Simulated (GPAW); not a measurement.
Set up this calculation in GPAW 26.7.0, as an ASE script.

| Quantity | Value |
| --- | --- |
| Task | band structure |
| Functional | PBEsol |
| Potentials or basis | PAW data sets generated in the run's folder for this functional |
| Cutoff | 800 eV |
| Basis | pw |
| k mesh | 6 × 6 × 6 |
| Occupations | fermi-dirac, width 0.05 eV |
| Spin | no spin polarisation |
| Maxiter | 150 |
| Band path | GXSRAZGYX1A1TY,ZT |
| Band points | 80 |

The system is ZrNbB2.

```
Nb Zr B
1.0
     3.19297    0.00000    0.00000
     0.00000    1.71343    4.59196
     0.00000   -1.71343    4.59196
Nb Zr B
1 1 2
Direct
  0.50000 0.86177 0.86177
  0.00000 0.14837 0.14837
  0.00000 0.44188 0.44188
  0.50000 0.54797 0.54797
```

The cell comes from a database or a generator and needn't be the stable form of this composition.

One way to write it, as run:

run.py

```python
from ase import Atoms
from ase.dft.bandgap import bandgap
from ase.io import write
from ase.units import GPa
from gpaw import GPAW, PW, setup_paths

setup_paths.insert(0, '.')

atoms = Atoms(['Nb', 'Zr', 'B', 'B'],
              cell=[[3.192974, 0.0, 0.0],
                    [0.0, 1.713426, 4.591956],
                    [0.0, -1.713426, 4.591956]],
              scaled_positions=[[0.5, 0.861774, 0.861774],
                                [0.0, 0.148371, 0.148371],
                                [0.0, 0.44188, 0.44188],
                                [0.5, 0.547974, 0.547974]],
              pbc=True)

calc = GPAW(mode=PW(800),
            xc='PBEsol',
            kpts={'size': (6, 6, 6), 'gamma': True},
            occupations={'name': 'fermi-dirac', 'width': 0.05},
            nbands=31,
            convergence={'density': 1e-05, 'energy': 1e-05},
            maxiter=150,
            txt='gpaw.txt')
atoms.calc = calc
energy = atoms.get_potential_energy()
forces = atoms.get_forces()
stress = atoms.get_stress()
calc.write('gs.gpw')
write('result.traj', atoms)
print(f'Energy: {energy:.6f} eV')
print('Forces (eV/A):')
print(forces.round(4))
print('Stress (GPa):', (stress / GPa).round(3))
print('Fermi level:', round(calc.get_fermi_level(), 4), 'eV')
print(f'Gap: {bandgap(calc)[0]:.4f} eV, direct: {bandgap(calc, direct=True)[0]:.4f} eV')

path = atoms.cell.bandpath('GXSRAZGYX1A1TY,ZT', npoints=80, eps=1e-4)
bs_calc = calc.fixed_density(kpts=path, symmetry='off', nbands=46,
                             convergence={'bands': 'CBM+6.0', 'eigenstates': 1e-6}, txt='bands.txt')
bs = bs_calc.band_structure()
bs.write('bs.json')
print(f'Gap on the path: {bandgap(bs_calc)[0]:.4f} eV')
```

Potentials or basis: PAW data sets generated in the run's folder for this functional, pw.

Run with:

```bash
$ gpaw-setup -f PBEsol B Nb Zr
$ OMP_NUM_THREADS=1 python run.py
```

Results of the run:

```json
{
 "Pressure": "-7.2 GPa",
 "Largest force": "0.159 eV/Å",
 "Band gap along the path": "none (metal or under the smearing width)"
}
```

Wall time 2.9 min on 1 thread of Arm Neoverse V2, with other jobs on the host, peak memory 0.53 GiB.
